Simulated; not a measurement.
# CaTiF6 (R-3): breakdown of dispersion, smearing and cutoff terms in Python

A script is to give a breakdown of dispersion, smearing and cutoff terms; the system is CaTiF6 (R-3).

Program: the Python package of the program. The levels of theory stand in the script. These are calculated values, not measurements.

## Step 1: The structure

It takes space group R-3 (No. 148, trigonal). The conventional cell has a = 5.570 Å, b = 5.570 Å, c = 14.313 Å, α = 90.00°, β = 90.00°, γ = 120.00°. Around Ca (site symmetry -3) lie 6 F at 2.26 Å. Ti (site symmetry -3) has 6 F at 1.88 Å as nearest neighbours. Around F (site symmetry 1) lie 1 Ti at 1.88 Å and 1 Ca at 2.26 Å.

No structure file is read: the coordinates are typed or built in the script.

## Step 2: The code

Contents of terms_catif6.py:

```python
"""Taking single terms out of the free energy of CaTiF6."""

import dft as az

cell = (
    az.Lattice.from_parameters(5.569936, 5.569936, 14.312923, alpha=90, beta=90, gamma=120)
    .space_group(148)
    .atom("Ca", (1 / 3, 2 / 3, 1 / 6))
    .atom("Ti", (0.0, 0.0, 0.0))
    .atom("F", (0.608179, 0.574187, 0.25759))
    .primitive()
)

calculation = (
    cell.calculation()
    .kpoints(5, 5, 5)
    .occupations(az.OccupationsMethod.FIXED)  # whole-number filling, right only where there is a gap
    .eigensolver("davidson", mixed_precision=False)
    .scf(max_iterations=60, algorithm="direct_min")
)
with_term = calculation.functional("pbe", dispersion="d3bjatm").basis(380).cutoff_correction(530).run(threads=1, backend="cpu").report
without = calculation.functional("pbe").basis(380).run(threads=1, backend="cpu").report
finer = calculation.functional("pbe").basis(530).run(threads=1, backend="cpu").report
removed = az.free_energy_without(with_term, az.EnergyTerm.DISPERSION)
print(f"dispersion term            {with_term['components']['e_disp']:.5f} eV")
print(f"F less dispersion          {removed:.5f} eV, run without it {without['free_energy_ev']:.5f} eV")
print(f"F less smearing term       {az.free_energy_without(without, az.EnergyTerm.SMEARING):.5f} eV")
print(f"estimated gain to 530 eV   {with_term['cutoff_correction']['energy_ev']:.5f} eV, found {finer['free_energy_ev'] - without['free_energy_ev']:.5f} eV")
```

## Step 3: What the engine is handed

The package turns the script's settings into the engine's input (first run):

```yaml
crystal:
  lattice:
    a: 5.569936
    b: 5.569936
    c: 14.312923
    alpha: 90.0
    beta: 90.0
    gamma: 120.0
  space_group: 148
  atoms:
    - { symbol: Ca, position: [0.3333333333333333, 0.6666666666666666, 0.16666666666666666] }
    - { symbol: Ti, position: [0.0, 0.0, 0.0] }
    - { symbol: F, position: [0.608179, 0.574187, 0.25759] }
  reduce_to_primitive: true
basis:
  ecutwfc: 380.0
kpoints:
  mp_grid:
    grid: [5, 5, 5]
hamiltonian:
  xc: pbe
  dispersion: d3bjatm
scf:
  max_iter: 60
  algorithm: direct_min
  occupations:
    method: fixed
  eigensolver:
    kind: davidson
    mixed_precision: false
output:
  cutoff_correction: 530.0
```

## Step 4: The run

Launch:

```bash
> python terms_catif6.py
```

The log of the run:

```text
DeckWarning: basis.ecutwfc = 380 eV is below the records' recommended 420 eV, and the density's cutoff is lower with it unless basis.ecutrho_ratio is high enough to keep the records' density cutoff: compare with a run at a higher cutoff
dispersion term            -0.75269 eV
F less dispersion          -9179.07459 eV, run without it -9179.07459 eV
F less smearing term       -9179.07459 eV
estimated gain to 530 eV   -0.21496 eV, found -0.21140 eV
```

(Warnings from the package without file and line.)

Run time: 42 s. Hardware: 1 thread of Intel Xeon 6975P-C (Granite Rapids), shared host; peak memory 0.74 GiB.

## Step 5: Inputs of later runs

The engine's inputs for the other runs:

Run 2, against run 1:

```diff
@@ -22 +21,0 @@
-  dispersion: d3bjatm
@@ -31,2 +29,0 @@
-output:
-  cutoff_correction: 530.0
```

Run 3, against run 1:

```diff
@@ -16 +16 @@
-  ecutwfc: 380.0
+  ecutwfc: 530.0
@@ -22 +21,0 @@
-  dispersion: d3bjatm
@@ -31,2 +29,0 @@
-output:
-  cutoff_correction: 530.0
```

Lines on the test bed's own set-up are left out of the output.

## Step 6: The engine's runs

The 3 runs, in the order started:

| run | cutoff (eV) | dispersion | energy (eV/atom) | gap on the mesh (eV) | SCF cycles | CPU time (s) |
| --- | --- | --- | --- | --- | --- | --- |
| 1 | 380 | d3bjatm | -1147.4784 | 4.99 | 7 | 12 |
| 2 | 380 | not set | -1147.3843 | 4.99 | 7 | 11 |
| 3 | 530 | not set | -1147.4107 | 4.99 | 7 | 18 |

## Step 7: Summary of results

```
       quantity        value
dispersion term  -0.75269 eV
  runs compared            3
```

**Reading.** All 3 runs converged. What to keep in mind:
- The cutoff lies under the one recommended for these potentials in some of the runs.
- The run is spin-unpolarised.
- This cell is a computed structure, which may not be the phase found in nature.
